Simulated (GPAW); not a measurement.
Input of a GPAW 26.7.0 run:

File run.py:

```python
import numpy as np
from ase.dft.bandgap import bandgap
from ase.io import read, write
from gpaw import GPAW, PW
from gpaw.response.df import DielectricFunction

atoms = read('LiRh.cif')

calc = GPAW(mode=PW(600),
            xc='GLLBSC',
            kpts={'size': (9, 9, 5), 'gamma': True},
            occupations={'name': 'fermi-dirac', 'width': 0.05},
            nbands=18,
            convergence={'density': 1e-06},
            maxiter=150,
            txt='gpaw.txt')
atoms.calc = calc
energy = atoms.get_potential_energy()
calc.write('gs.gpw')
write('result.traj', atoms)
print('Fermi level:', round(calc.get_fermi_level(), 4), 'eV')
print(f'Gap: {bandgap(calc)[0]:.4f} eV, direct: {bandgap(calc, direct=True)[0]:.4f} eV')

dense = calc.fixed_density(kpts={'size': (18, 18, 10), 'gamma': True},
                           nbands=34, convergence={'bands': 28},
                           update_fermi_level=True, txt='dense.txt')
dense.write('dense.gpw', mode='all')

df = DielectricFunction('dense.gpw', frequencies=np.array([0.0]), hilbert=False, eta=0.001,
                        ecut=50, nbands=28, txt='df.txt')
for q_c in [[0.0555555556, 0.0555555556, 0.0], [0.1111111111, 0.1111111111, 0.0], [0.1666666667, 0.1666666667, 0.0], [0.2777777778, 0.2777777778, 0.0], [0.5, 0.5, 0.0], [0.7222222222, 0.7222222222, 0.0], [0.9444444444, 0.9444444444, 0.0], [0.0555555556, 0.0, 0.0], [0.1111111111, 0.0, 0.0], [0.1666666667, 0.0, 0.0], [0.2777777778, 0.0, 0.0], [0.5, 0.0, 0.0], [0.7222222222, 0.0, 0.0], [0.9444444444, 0.0, 0.0]]:
    e0, e = df.get_dielectric_function(xc='RPA', q_c=q_c, filename=None)
    q = np.linalg.norm(2 * np.pi * np.array(q_c) @ atoms.cell.reciprocal())
    print(q_c, f'|q| = {q:.4f} 1/A: eps {e0[0].real:.4f} without, {e[0].real:.4f} with local fields')
```

The input LiRh.cif:

```cif
data_LiRh
_cell_length_a 2.65230046
_cell_length_b 2.65230046
_cell_length_c 4.32660441
_cell_angle_alpha 90.00000000
_cell_angle_beta 90.00000000
_cell_angle_gamma 120.00000000
_space_group_name_H-M_alt 'P-6m2'
_space_group_name_Hall 'P -6 2'
_space_group_IT_number 187
loop_
_space_group_symop_operation_xyz
'x,y,z'
'-x+y,-x,-z'
'-y,x-y,z'
'x,y,-z'
'-x+y,-x,z'
'-y,x-y,-z'
'-y,-x,-z'
'x,x-y,z'
'-x+y,y,-z'
'-y,-x,z'
'x,x-y,-z'
'-x+y,y,z'
loop_
_atom_site_label
_atom_site_type_symbol
_atom_site_symmetry_multiplicity
_atom_site_Wyckoff_symbol
_atom_site_fract_x
_atom_site_fract_y
_atom_site_fract_z
_atom_site_occupancy
Rh1 Rh 1 e 0.6666666667 0.3333333333 0.0000000000 1
Li1 Li 1 b 0.0000000000 0.0000000000 0.5000000000 1
```

Potentials or basis: the program's PAW data sets (release 1.2.1) made for this functional, pw.

The run is started by

```sh
$ OMP_NUM_THREADS=1 python run.py
```

Task: Estimate the band gap on the k mesh, Kohn-Sham part alone.

Result: None (metal or under the smearing width).

Caveat: a model potential gives levels but no total energy; response on these states lacks terms of the Hamiltonian.

Cost: the GPAW run behind this (2 atoms in its input) took 7.2 min of wall time on one thread of Arm Neoverse V1. The host was shared, so the time is rough.
